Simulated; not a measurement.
# GaH₂ (doublet): wave-function methods side by side at distance Ga1–H2 = 3.014 Å, aug-cc-pVDZ, part 2 of 2

Gaussian basis; aug-cc-pVDZ, core rule «outside noble gas», up to 14 orbitals frozen. The steps go on from the part before.

## Step 9: CASSCF and MRCISD+Q, 3 electrons in 3 orbitals

The input, in.yaml:

```yaml
crystal:
  periodic: [false, false, false]
  atoms:
    - {symbol: Ga, position_ang: [0.000000, -0.032139, 0.017326]}
    - {symbol: H, position_ang: [0.000000, 1.464256, -2.598968]}
    - {symbol: H, position_ang: [0.000000, 0.758935, 1.400438]}
basis:
  gaussian: {orbitals: aug-cc-pVDZ}
magnetization: {spin_polarized: false, initial_magnetization: 1}
correlation: {method: fic_mrcisd_q, electrons: outside_noble_gas, active_space: {window: {electrons: 3, orbitals: 3}}}
```

On the command line:

```sh
dft run in.yaml --threads 1 --pin off --events-out ev --progress --plain --max-ram 2393MiB
```

The program printed, cut to the lines that bear on the results:

```text
Functional definition: HF
  name "HF"
  cite "Fock, Z. Phys. 61, 126 (1930) doi:10.1007/BF01340294"
  parent pbe
[...]
576 factors; integrals over basis functions are off by at most 5.3e-4 eV
[...]
mean field -52361.86879940 eV, -1924.2631862284 hartree, gradient 1.5e-6 eV, S^2 0.750000; 5 other end points of the search recorded, 0 dependent functions left out
reference -52361.86879940 eV, -1924.2631862284 hartree; 17, 16 occupied and 37, 38 virtual orbitals, 576 factors
state -52362.29975435 eV, -1924.2790235310 hartree
contracted CI cycle   1: correlation 0.00000000 eV, 0.0000000000 hartree, residual 8.15e0 eV
contracted CI cycle   2: correlation -1.48839230 eV, -0.0546974082 hartree, residual 1.75e0 eV
contracted CI cycle   3: correlation -1.57820151 eV, -0.0579978358 hartree, residual 6.38e-1 eV
contracted CI cycle   4: correlation -1.59234779 eV, -0.0585177020 hartree, residual 2.84e-1 eV
[...]
contracted CI cycle   7: correlation -1.66008321 eV, -0.0610069328 hartree, residual 4.18e-2 eV
contracted CI cycle   8: correlation -1.66013360 eV, -0.0610087846 hartree, residual 1.81e-2 eV
contracted CI cycle   9: correlation -1.66014408 eV, -0.0610091696 hartree, residual 8.53e-3 eV
contracted CI cycle  10: correlation -1.66014639 eV, -0.0610092545 hartree, residual 4.04e-3 eV
contracted CI cycle  11: correlation -1.66014693 eV, -0.0610092745 hartree, residual 2.13e-3 eV
contracted CI cycle  12: correlation -1.66014708 eV, -0.0610092798 hartree, residual 9.54e-4 eV
contracted CI cycle  13: correlation -1.66014710 eV, -0.0610092806 hartree, residual 3.43e-4 eV
state -52362.23859934 eV, -1924.2767761255 hartree; corrected -52364.02365516 eV, -1924.3423757171 hartree
state -52362.23859934 eV, -1924.2767761255 hartree; corrected -52364.02365516 eV, -1924.3423757171 hartree
WARN: the results are in doubt because another end's mean lies 0.061 eV lower, and its corrected mean 0.037 eV higher
Total energy: -52364.02365516 eV, -1924.3423757171 hartree
In doubt: another end's mean lies 0.061 eV lower, and its corrected mean 0.037 eV higher
```

It took 4.5 s on 1 thread of AMD EPYC 9R45, shared host.

From the report: 9 determinants; active occupations 1.98, 1.00, 0.02. Mind the lines of doubt at the end of the log.

## Step 10: CASSCF and NEVPT2, 3 electrons in 3 orbitals

in.yaml, as its differences from that of step 9:

```diff
@@ -9,2 +9,2 @@
 magnetization: {spin_polarized: false, initial_magnetization: 1}
-correlation: {method: fic_mrcisd_q, electrons: outside_noble_gas, active_space: {window: {electrons: 3, orbitals: 3}}}
+correlation: {method: sc_nevpt2, electrons: outside_noble_gas, active_space: {window: {electrons: 3, orbitals: 3}}}
```

Same command.

The program printed, cut to the lines that bear on the results:

```text
Functional definition: HF
  name "HF"
  cite "Fock, Z. Phys. 61, 126 (1930) doi:10.1007/BF01340294"
  parent pbe
[...]
576 factors; integrals over basis functions are off by at most 5.3e-4 eV
[...]
mean field -52361.86879940 eV, -1924.2631862284 hartree, gradient 1.5e-6 eV, S^2 0.750000; 5 other end points of the search recorded, 0 dependent functions left out
reference -52361.86879940 eV, -1924.2631862284 hartree; 17, 16 occupied and 37, 38 virtual orbitals, 576 factors
state -52362.29975435 eV, -1924.2790235310 hartree
state -52362.29975435 eV, -1924.2790235310 hartree; corrected -52363.39560727 eV, -1924.3192953830 hartree
state -52362.23859934 eV, -1924.2767761255 hartree
state -52362.23859934 eV, -1924.2767761255 hartree; corrected -52363.34020136 eV, -1924.3172592531 hartree
state -52362.29975435 eV, -1924.2790235310 hartree; corrected -52363.39560727 eV, -1924.3192953830 hartree
[...]
Total energy: -52363.39560727 eV, -1924.3192953830 hartree
```

Run time: 4.2 s. Hardware: 1 thread of AMD EPYC 9R45, shared host.

From the report: 9 determinants; active occupations 1.93, 1.00, 0.07.

## Step 11: CASSCF and MRCISD+Q, 5 electrons in 6 orbitals

in.yaml, as its differences from that of step 10:

```diff
@@ -9,2 +9,2 @@
 magnetization: {spin_polarized: false, initial_magnetization: 1}
-correlation: {method: sc_nevpt2, electrons: outside_noble_gas, active_space: {window: {electrons: 3, orbitals: 3}}}
+correlation: {method: fic_mrcisd_q, electrons: outside_noble_gas, active_space: {window: {electrons: 5, orbitals: 6}, shells: [{species: Ga, l: s, shell: 4}, {species: Ga, l: p, shell: 4}, {species: H, l: s, shell: 1}]}}
```

Same command.

The program printed, cut to the lines that bear on the results:

```text
Functional definition: HF
  name "HF"
  cite "Fock, Z. Phys. 61, 126 (1930) doi:10.1007/BF01340294"
  parent pbe
[...]
959 factors; integrals over basis functions are off by at most 2.6e-7 eV
[...]
mean field -52361.86884049 eV, -1924.2631877386 hartree, gradient 1.5e-6 eV, S^2 0.750000; 5 other end points of the search recorded, 0 dependent functions left out
reference -52361.86884049 eV, -1924.2631877386 hartree; 17, 16 occupied and 37, 38 virtual orbitals, 959 factors
state -52363.01652387 eV, -1924.3053643249 hartree
contracted CI cycle   1: correlation 0.00000000 eV, 0.0000000000 hartree, residual 6.50e0 eV
contracted CI cycle   2: correlation -0.87123499 eV, -0.0320172954 hartree, residual 1.55e0 eV
contracted CI cycle   3: correlation -0.92299738 eV, -0.0339195282 hartree, residual 4.52e-1 eV
contracted CI cycle   4: correlation -0.92704491 eV, -0.0340682722 hartree, residual 1.29e-1 eV
contracted CI cycle   5: correlation -0.92739969 eV, -0.0340813100 hartree, residual 3.95e-2 eV
contracted CI cycle   6: correlation -0.92743376 eV, -0.0340825620 hartree, residual 1.25e-2 eV
contracted CI cycle   7: correlation -0.92743718 eV, -0.0340826877 hartree, residual 3.99e-3 eV
contracted CI cycle   8: correlation -0.92743752 eV, -0.0340827003 hartree, residual 1.24e-3 eV
contracted CI cycle   9: correlation -0.92743755 eV, -0.0340827015 hartree, residual 3.56e-4 eV
state -52363.01652387 eV, -1924.3053643249 hartree; corrected -52363.96973339 eV, -1924.3403941286 hartree
Total energy: -52363.96973339 eV, -1924.3403941286 hartree
Checks for a lower state left out: starts, orbital_swaps
```

Run time: 2.4 s. Hardware: 1 thread of AMD EPYC 9R45, shared host.

From the report: 150 determinants; active occupations 1.98, 1.89, 1.00, 0.06, 0.05, 0.02.

## Step 12: CASSCF and NEVPT2, 5 electrons in 6 orbitals

The input, in.yaml:

```yaml
crystal:
  periodic: [false, false, false]
  atoms:
    - {symbol: Ga, position_ang: [0.000000, -0.032139, 0.017326]}
    - {symbol: H, position_ang: [0.000000, 1.464256, -2.598968]}
    - {symbol: H, position_ang: [0.000000, 0.758935, 1.400438]}
basis:
  gaussian: {orbitals: aug-cc-pVDZ}
magnetization: {spin_polarized: false, initial_magnetization: 1}
correlation: {method: sc_nevpt2, electrons: outside_noble_gas, active_space: {window: {electrons: 5, orbitals: 6}, shells: [{species: Ga, l: s, shell: 4}, {species: Ga, l: p, shell: 4}, {species: H, l: s, shell: 1}]}}
```

The command is unchanged.

The program printed:

```text
Functional definition: HF
  name "HF"
  cite "Fock, Z. Phys. 61, 126 (1930) doi:10.1007/BF01340294"
  parent pbe
  exchange = exact_x
  correlation = 0
959 factors; integrals over basis functions are off by at most 2.6e-7 eV
mean field evaluation 1: about -52359.7255 eV, gradient 7.8e0 eV
mean field evaluation 2: about -52359.7259 eV, gradient 7.8e0 eV
mean field evaluation 4: about -52361.0957 eV, gradient 3.1e0 eV
mean field evaluation 8: about -52361.8124 eV, gradient 1.5e0 eV
mean field evaluation 16: about -52355.3572 eV, gradient 2.1e1 eV
mean field evaluation 32: about -52355.0958 eV, gradient 1.4e-6 eV
mean field -52361.86884049 eV, -1924.2631877386 hartree, gradient 1.5e-6 eV, S^2 0.750000; 5 other end points of the search recorded, 0 dependent functions left out
reference -52361.86884049 eV, -1924.2631877386 hartree; 17, 16 occupied and 37, 38 virtual orbitals, 959 factors
state -52363.01652387 eV, -1924.3053643249 hartree
state -52363.01652387 eV, -1924.3053643249 hartree; corrected -52363.62085895 eV, -1924.3275732293 hartree
Total energy: -52363.62085895 eV, -1924.3275732293 hartree
Checks for a lower state left out: starts, orbital_swaps
```

It took 2 s on 1 thread of AMD EPYC 9R45, shared host.

From the report: 150 determinants; active occupations 1.98, 1.89, 1.00, 0.06, 0.05, 0.02.

## Step 13: Full CI

The input, in.yaml:

```yaml
crystal:
  periodic: [false, false, false]
  atoms:
    - {symbol: Ga, position_ang: [0.000000, -0.032139, 0.017326]}
    - {symbol: H, position_ang: [0.000000, 1.464256, -2.598968]}
    - {symbol: H, position_ang: [0.000000, 0.758935, 1.400438]}
basis:
  gaussian: {orbitals: aug-cc-pVDZ}
magnetization: {spin_polarized: false, initial_magnetization: 1}
correlation: {method: fci, electrons: outside_noble_gas}
```

The command is unchanged.

The program printed, cut to the lines that bear on the results:

```text
Functional definition: HF
  name "HF"
  cite "Fock, Z. Phys. 61, 126 (1930) doi:10.1007/BF01340294"
  parent pbe
[...]
959 factors; integrals over basis functions are off by at most 2.6e-7 eV
[...]
mean field -52361.86884049 eV, -1924.2631877386 hartree, gradient 1.5e-6 eV, S^2 0.750000; 5 other end points of the search recorded, 0 dependent functions left out
[...]
14 core orbitals not correlated: weight in the atoms' cores, before any rotation towards them, 0.999 or more for the frozen orbitals, at most 0.001 for the correlated occupied ones
reference -52361.86884049 eV, -1924.2631877386 hartree; 3, 2 occupied and 37, 38 virtual orbitals, 959 factors
state -52363.98698505 eV, -1924.3410281154 hartree
Total energy: -52363.98698505 eV, -1924.3410281154 hartree
```

It took 34 s on 1 thread of AMD EPYC 9R45, shared host; peak memory 0.53 GiB.

From the report: 3,897,078 determinants, symmetry A'.

## Step 14: How many determinants matter

Natural occupations of the FCI state about the gap (report; correlated orbitals 1 to 10): 1.950, 1.876, 0.996, 0.061, 0.044, 0.027, 0.009, 0.008, 0.008, 0.005. The count of effectively unpaired electrons, Σ n²(2 − n)², is 1.09; a single determinant of this spin has 1.

## Step 15: All levels against the top one

The yardstick is full CI for this spin, exact in this basis with these frozen cores. Rows without a time come out of other runs: HF, MP2 and CCSD of CCSD(T), CCSDT of CCSDT(Q), CASSCF and MRCISD of the multireference runs. The times of RCCSD(T), UCCSD(T) include forces.

Differences are taken before rounding.

| method | energy from the lowest RHF (meV) | from FCI (meV) | time |
| --- | --- | --- | --- |
| RHF | 0.0 | +2118.2 |  |
| UHF | -81.5 | +2036.7 |  |
| RMP2 | -1465.1 | +653.0 |  |
| UMP2 | -1428.1 | +690.1 |  |
| CISD | -2003.6 | +114.6 | 1.2 s |
| RCCSD | -2068.7 | +49.5 |  |
| UCCSD | -2069.6 | +48.6 |  |
| RCCSD(T) | -2102.0 | +16.2 | 3.4 s |
| UCCSD(T) | -2102.3 | +15.9 | 4.2 s |
| BCCD(T) | -2102.3 | +15.9 | 2.4 s |
| RCCSDT | -2116.6 | +1.6 |  |
| UCCSDT | -2116.2 | +2.0 |  |
| RCCSDT(Q) | -2117.8 | +0.4 | 7.5 s |
| UCCSDT(Q) | -2117.3 | +0.9 | 9 s |
| CASSCF pair | -431.0 | +1687.2 |  |
| NEVPT2 pair | -1526.8 | +591.4 | 4.2 s |
| CASSCF valence | -1147.7 | +970.5 |  |
| NEVPT2 valence | -1752.1 | +366.1 | 2 s |
| MRCISD valence | -2075.2 | +43.0 |  |
| MRCISD+Q valence | -2100.9 | +17.3 | 2.4 s |
| FCI | -2118.2 | 0 | 34 s |

Among the levels timed on like hardware and quicker than the yardstick, those that no quicker one beats, quickest first: CISD (1.2 s, +114.6 meV); BCCD(T) (2.4 s, +15.9 meV); RCCSDT(Q) (7.5 s, +0.4 meV).

Not comparable, so not listed: CASSCF and MRCISD+Q, 3 electrons in 3 orbitals (they don't share determinant, frozen orbitals or solution with the rows shown, or repeat one).

## Step 16: Outcome

This closing draws on all 2 parts.

| quantity | value |
| --- | --- |
| FCI below the RHF energy | -2.1182 eV |
| RMP2 from FCI | +653.0 meV |
| UMP2 from FCI | +690.1 meV |
| RCCSD from FCI | +49.5 meV |
| RCCSD(T) from FCI | +16.2 meV |
| UCCSD(T) from FCI | +15.9 meV |
| RCCSDT(Q) from FCI | +0.4 meV |
| UCCSDT(Q) from FCI | +0.9 meV |
| NEVPT2 pair from FCI | +591.4 meV |
| NEVPT2 valence from FCI | +366.1 meV |
| MRCISD+Q valence from FCI | +17.3 meV |
| levels within 1 kcal/mol (43 meV) | RCCSD(T), UCCSD(T), BCCD(T), RCCSDT, UCCSDT, RCCSDT(Q), UCCSDT(Q), MRCISD valence, MRCISD+Q valence |
| T1 diagnostic | 0.043 |
| effectively unpaired electrons | 1.09 |

**Reading.** RCCSD(T) lands +16.2 meV from the yardstick (0.8 % of the correlation energy). The occupations are near whole numbers, but T1 = 0.043 shows that the orbitals relax strongly. Of the multireference levels listed MRCISD+Q valence comes nearest in total energy (+17.3 meV), which doesn't show that its space is the better one. These misses are within one basis, not against nature; the frozen cores of restricted and unrestricted runs differ, which can shift their rows.

For cost: RCCSDT(Q) gets within 0.4 meV in 7.5 s, where FCI took 34 s; the quickest level in the cost chart, CISD, takes 1.2 s and misses by 114.6 meV.
